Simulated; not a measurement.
# C₂H₈ClNSi: a spread of methods and bases, part 2 of 2

Gaussian basis; the settings change from run to run. The steps go on from the part before.

### 7 B97/def2-mTZVPP

Options: atoms shaken by 0.03 Å.

File in.yaml:

```yaml
crystal:
  periodic: [false, false, false]
  atoms:
    - {symbol: C, position_ang: [-1.678302, 0.099162, -0.402818]}
    - {symbol: Si, position_ang: [0.190293, 0.261490, -0.202606]}
    - {symbol: C, position_ang: [1.096276, -1.326016, -0.002909]}
    - {symbol: N, position_ang: [0.433555, 1.238898, 1.131173]}
    - {symbol: Cl, position_ang: [0.815056, 1.120591, -1.937726]}
    - {symbol: H, position_ang: [-2.045302, -0.522099, 0.469630]}
    - {symbol: H, position_ang: [-1.854273, -0.545425, -1.317375]}
    - {symbol: H, position_ang: [-2.135254, 1.071855, -0.477720]}
    - {symbol: H, position_ang: [0.772233, -1.863612, 0.854572]}
    - {symbol: H, position_ang: [2.202426, -1.179029, 0.065002]}
    - {symbol: H, position_ang: [0.996488, -2.026598, -0.958408]}
    - {symbol: H, position_ang: [1.439357, 1.368732, 1.504872]}
    - {symbol: H, position_ang: [-0.043089, 2.150170, 1.253499]}
basis:
  gaussian: {orbitals: def2-mTZVPP}
hamiltonian: {xc: {name: B97}}
output: {forces: true}
```

Launch:

```console
> dft run in.yaml --threads 4 --pin off --events-out ev --progress --plain --max-ram 10444MiB
```

The program printed, cut to the lines that bear on the results:

```text
Functional definition: B97
  name "B97"
  cite "Becke, J. Chem. Phys. 107, 8554 (1997) doi:10.1063/1.475007"
[...]
      + integral(e_c_pw_opposite_spin*poly(b97_u_opposite, cos0, cos1, cos2))
1444 factors; integrals over basis functions are off by at most 1.1e-3 eV
[...]
mean field -24095.45012529 eV, -885.4914596219 hartree, gradient 1.3e-5 eV, S^2 0.000000; 0 other end points of the search recorded, 0 dependent functions left out
[...]
reference -24095.45014875 eV, -885.4914604840 hartree; 29, 29 occupied and 127, 127 virtual orbitals, 1444 factors
Total energy: -24095.45014875 eV, -885.4914604840 hartree
Atom 0 at    -1.678302     0.099162    -0.402818 Å, force     0.607580    -2.386566     0.034275 eV/Å
Atom 1 at     0.190293     0.261490    -0.202606 Å, force    -1.465709    -0.622690    -0.335146 eV/Å
[...]
Atom 3 at     0.433555     1.238898     1.131173 Å, force     2.447328     2.102607     2.562227 eV/Å
Atom 4 at     0.815056     1.120591    -1.937726 Å, force     0.617443     0.604152    -1.328293 eV/Å
Atom 5 at    -2.045302    -0.522099     0.469630 Å, force     0.027621     0.916356    -0.722444 eV/Å
Atom 6 at    -1.854273    -0.545425    -1.317375 Å, force    -0.100756     0.924130     0.736577 eV/Å
Atom 7 at    -2.135254     1.071855    -0.477720 Å, force    -0.496130     0.255939    -0.039492 eV/Å
Atom 8 at     0.772233    -1.863612     0.854572 Å, force    -0.332523    -0.653412     0.873203 eV/Å
Atom 9 at     2.202426    -1.179029     0.065002 Å, force    -0.657385     0.064465     0.129572 eV/Å
Atom 10 at     0.996488    -2.026598    -0.958408 Å, force    -0.080487     1.395572     1.887244 eV/Å
Atom 11 at     1.439357     1.368732     1.504872 Å, force    -2.235178    -0.352804    -0.847786 eV/Å
Atom 12 at    -0.043089     2.150170     1.253499 Å, force     0.317022    -0.952666    -0.261319 eV/Å
Dipole moment:     0.029679    -0.036649     0.380946 e Å
```

Wall time 6 s (4 threads of Arm Neoverse V1, shared host).

Largest force 4.120 eV/Å, dipole 1.84 D.

### 8 MP2/cc-pVTZ-DK

Set apart from the defaults: charge +1, multiplicity 2.

File in.yaml:

```yaml
crystal:
  periodic: [false, false, false]
  atoms:
    - {symbol: C, position_ang: [-1.670064, 0.063941, -0.397237]}
    - {symbol: Si, position_ang: [0.164794, 0.269255, -0.204942]}
    - {symbol: C, position_ang: [1.102103, -1.323870, -0.033876]}
    - {symbol: N, position_ang: [0.472403, 1.243163, 1.167069]}
    - {symbol: Cl, position_ang: [0.837443, 1.148377, -1.979449]}
    - {symbol: H, position_ang: [-2.091540, -0.446366, 0.472248]}
    - {symbol: H, position_ang: [-1.899876, -0.519574, -1.291085]}
    - {symbol: H, position_ang: [-2.161882, 1.034379, -0.499552]}
    - {symbol: H, position_ang: [0.761443, -1.876049, 0.845394]}
    - {symbol: H, position_ang: [2.173525, -1.136108, 0.070620]}
    - {symbol: H, position_ang: [0.960285, -1.950036, -0.917093]}
    - {symbol: H, position_ang: [1.420923, 1.361637, 1.487427]}
    - {symbol: H, position_ang: [-0.048958, 2.096454, 1.295276]}
basis:
  gaussian: {orbitals: cc-pVTZ-DK}
total_charge: 1
magnetization: {spin_polarized: true, initial_magnetization: 1}
hamiltonian: {xc: {name: HF}}
correlation: {method: mp2}
output: {forces: true}
```

Launched as before.

The program printed, cut to the lines that bear on the results:

```text
Functional definition: HF
  name "HF"
  cite "Fock, Z. Phys. 61, 126 (1930) doi:10.1007/BF01340294"
  parent pbe
[...]
1520 factors; integrals over basis functions are off by at most 1.1e-3 eV
[...]
mean field -24088.32344722 eV, -885.2295590332 hartree, gradient 7.0e-6 eV, S^2 0.761417; 11 other end points of the search recorded, 0 dependent functions left out
13 core orbitals not correlated: weight in the atoms' cores, before any rotation towards them, 1.000 or more for the frozen orbitals, at most 0.000 for the correlated occupied ones
reference -24088.32344722 eV, -885.2295590332 hartree; 16, 15 occupied and 241, 242 virtual orbitals, 1520 factors
second order -22.56477064 eV of doubles, -0.00000000 eV of singles
[...]
Total energy: -24110.88821786 eV, -886.0587990592 hartree
Relativity: scalar
[...]
Atom 3 at     0.472403     1.243163     1.167069 Å, force     1.112444     2.472518     0.949943 eV/Å
Atom 4 at     0.837443     1.148377    -1.979449 Å, force    -0.011278     0.316637     1.296230 eV/Å
Atom 5 at    -2.091540    -0.446366     0.472248 Å, force    -0.059751     0.010447    -0.102819 eV/Å
Atom 6 at    -1.899876    -0.519574    -1.291085 Å, force     0.214216     0.042173     0.098238 eV/Å
Atom 7 at    -2.161882     1.034379    -0.499552 Å, force    -0.053703    -0.102268    -0.017156 eV/Å
Atom 8 at     0.761443    -1.876049     0.845394 Å, force     0.064123    -0.051026    -0.086460 eV/Å
Atom 9 at     2.173525    -1.136108     0.070620 Å, force    -0.046245    -0.106052    -0.016748 eV/Å
Atom 10 at     0.960285    -1.950036    -0.917093 Å, force    -0.110957     0.205163     0.055511 eV/Å
Atom 11 at     1.420923     1.361637     1.487427 Å, force     0.541093    -0.125835     0.740833 eV/Å
Atom 12 at    -0.048958     2.096454     1.295276 Å, force    -0.565118     0.427138     0.596334 eV/Å
Dipole moment:     0.037025     0.410842     1.285934 e Å
```

Wall time 58 s (4 threads of Arm Neoverse V1, shared host); peak memory 1.1 GiB.

Largest force 6.186 eV/Å, ⟨S²⟩ 0.761.

### 9 BHLYP/def2-TZVPP

This run has D4 dispersion, the search for lower states set to light.

Edit in.yaml of step 8 so:

```diff
@@ -17,7 +17,5 @@
 basis:
-  gaussian: {orbitals: cc-pVTZ-DK}
-total_charge: 1
-magnetization: {spin_polarized: true, initial_magnetization: 1}
-hamiltonian: {xc: {name: HF}}
-correlation: {method: mp2}
+  gaussian: {orbitals: def2-TZVPP}
+hamiltonian: {xc: {name: BHLYP}, dispersion: d4}
+scf: {lower_state_search: light}
 output: {forces: true}
```

Same command.

The program printed, cut to the lines that bear on the results:

```text
Functional definition: BHLYP
  name "BHLYP"
  cite "Becke, J. Chem. Phys. 98, 1372 (1993) doi:10.1063/1.464304"
  cite "Becke, Phys. Rev. A 38, 3098 (1988) doi:10.1103/PhysRevA.38.3098"
  cite "Lee, Yang & Parr, Phys. Rev. B 37, 785 (1988) doi:10.1103/PhysRevB.37.785"
[...]
1737 factors; their error is unknown
[...]
mean field -24098.16856556 eV, -885.5913604589 hartree, gradient 4.8e-5 eV, S^2 0.000000; 0 other end points of the search recorded, 0 dependent functions left out
[...]
reference -24098.16877000 eV, -885.5913679720 hartree; 29, 29 occupied and 260, 260 virtual orbitals, 1737 factors
Total energy: -24098.55433645 eV, -885.6055372778 hartree
Atom 0 at    -1.670064     0.063941    -0.397237 Å, force    -0.157683    -0.023286    -0.030911 eV/Å
Atom 1 at     0.164794     0.269255    -0.204942 Å, force    -0.011453     0.021598     0.169405 eV/Å
[...]
Atom 3 at     0.472403     1.243163     1.167069 Å, force     0.136163     0.249512    -0.087532 eV/Å
Atom 4 at     0.837443     1.148377    -1.979449 Å, force    -0.013038    -0.011043     0.058592 eV/Å
Atom 5 at    -2.091540    -0.446366     0.472248 Å, force     0.103670     0.142239    -0.245349 eV/Å
Atom 6 at    -1.899876    -0.519574    -1.291085 Å, force     0.047371     0.158012     0.250825 eV/Å
Atom 7 at    -2.161882     1.034379    -0.499552 Å, force     0.124740    -0.269884     0.033201 eV/Å
Atom 8 at     0.761443    -1.876049     0.845394 Å, force     0.103576     0.142849    -0.244963 eV/Å
Atom 9 at     2.173525    -1.136108     0.070620 Å, force    -0.292177    -0.061031    -0.022239 eV/Å
Atom 10 at     0.960285    -1.950036    -0.917093 Å, force     0.045006     0.159002     0.250792 eV/Å
Atom 11 at     1.420923     1.361637     1.487427 Å, force    -0.387999    -0.030407    -0.105968 eV/Å
Atom 12 at    -0.048958     2.096454     1.295276 Å, force     0.222503    -0.335498    -0.026263 eV/Å
Dipole moment:    -0.077807    -0.055067     0.382573 e Å
```

Wall time 7 s (4 threads of Arm Neoverse V1, shared host); peak memory 1 GiB.

Largest force 0.403 eV/Å, dipole 1.89 D.

### 10 rPW86-PBE/aug-pcseg-2

Options: finite nuclei, D4 dispersion.

Edit in.yaml of step 9 so:

```diff
@@ -17,5 +17,3 @@
 basis:
-  gaussian: {orbitals: def2-TZVPP}
-hamiltonian: {xc: {name: BHLYP}, dispersion: d4}
-scf: {lower_state_search: light}
-output: {forces: true}
+  gaussian: {orbitals: aug-pcseg-2, nuclear_model: gaussian}
+hamiltonian: {xc: {name: rPW86-PBE}, dispersion: d4}
```

The command is unchanged.

The program printed:

```text
Functional definition: rPW86-PBE
  name "rPW86-PBE"
  cite "Murray, Lee & Langreth, J. Chem. Theory Comput. 5, 2754 (2009) doi:10.1021/ct900365q"
  cite "Perdew, Burke & Ernzerhof, Phys. Rev. Lett. 77, 3865 (1996) doi:10.1103/PhysRevLett.77.3865"
  parent pbe
  exchange = rpw86_x
  correlation = pbe_c
1737 factors; their error is unknown
mean field evaluation 1: about -24099.2574 eV, gradient 1.2e2 eV
mean field evaluation 2: about -24011.7559 eV, gradient 1.9e2 eV
mean field evaluation 4: about -24126.7759 eV, gradient 2.0e1 eV
mean field evaluation 8: about -24127.6974 eV, gradient 1.6e-1 eV
mean field evaluation 16: about -24127.6402 eV, gradient 2.9e-4 eV
mean field -24127.64023853 eV, -886.6744244640 hartree, gradient 4.4e-5 eV, S^2 0.000000; 0 other end points of the search recorded, 0 dependent functions left out
reference -24127.64041091 eV, -886.6744307988 hartree; 29, 29 occupied and 393, 393 virtual orbitals, 1737 factors
Total energy: -24127.99439372 eV, -886.6874394272 hartree
```

It took 19 s on 4 threads of Arm Neoverse V1, shared host; peak memory 0.96 GiB.

### 11 All runs side by side

```csv
level,charge,multiplicity,geometry,functions,energy (eV),time
r2SCAN50/STO-3G,0,1,shaken,41,-23822.837,3 s
PBE/def2-TZVPD,0,1,relaxed,272,-24086.367,7 s
PBE/def2-SVP,0,1,relaxed,118,-24074.375,1.1 s
HSE06/6-31G*,0,3,shaken,99,-24127.446,3.6 s
r2SCANh/cc-pVTZ-DK,0,1,relaxed,270,-24153.214,7 s
B97/def2-mTZVPP,0,1,shaken,156,-24095.450,6 s
MP2/cc-pVTZ-DK,1,2,relaxed,270,-24110.888,58 s
BHLYP/def2-TZVPP,0,1,relaxed,289,-24098.554,7 s
rPW86-PBE/aug-pcseg-2,0,1,relaxed,422,-24127.994,19 s
```

### 12 Outcome

This closing draws on all 2 parts.

| quantity | value |
| --- | --- |
| runs | 9 |
| quickest | PBE/def2-SVP, 1.1 s |
| slowest | MP2/cc-pVTZ-DK, 58 s |
| spread of total energies, same state and geometry | 78.8 eV |

What this shows: Run time spans a factor of 53, from PBE/def2-SVP to MP2/cc-pVTZ-DK. The jobs differ in tasks and options as well as level. The totals spread over 79 eV; they can't be compared across methods or bases. Some of these runs are scalar-relativistic and others not, which shifts the totals of all-electron atoms past neon by eV; core potentials, where a basis has them, take the core out of the total altogether. At the PBE0-D4/def2-TZVP geometry and in the same state, runs without warnings or point charges leave forces up to 0.40 eV/Å (BHLYP/def2-TZVPP), against 4.1 eV/Å where the atoms were moved.
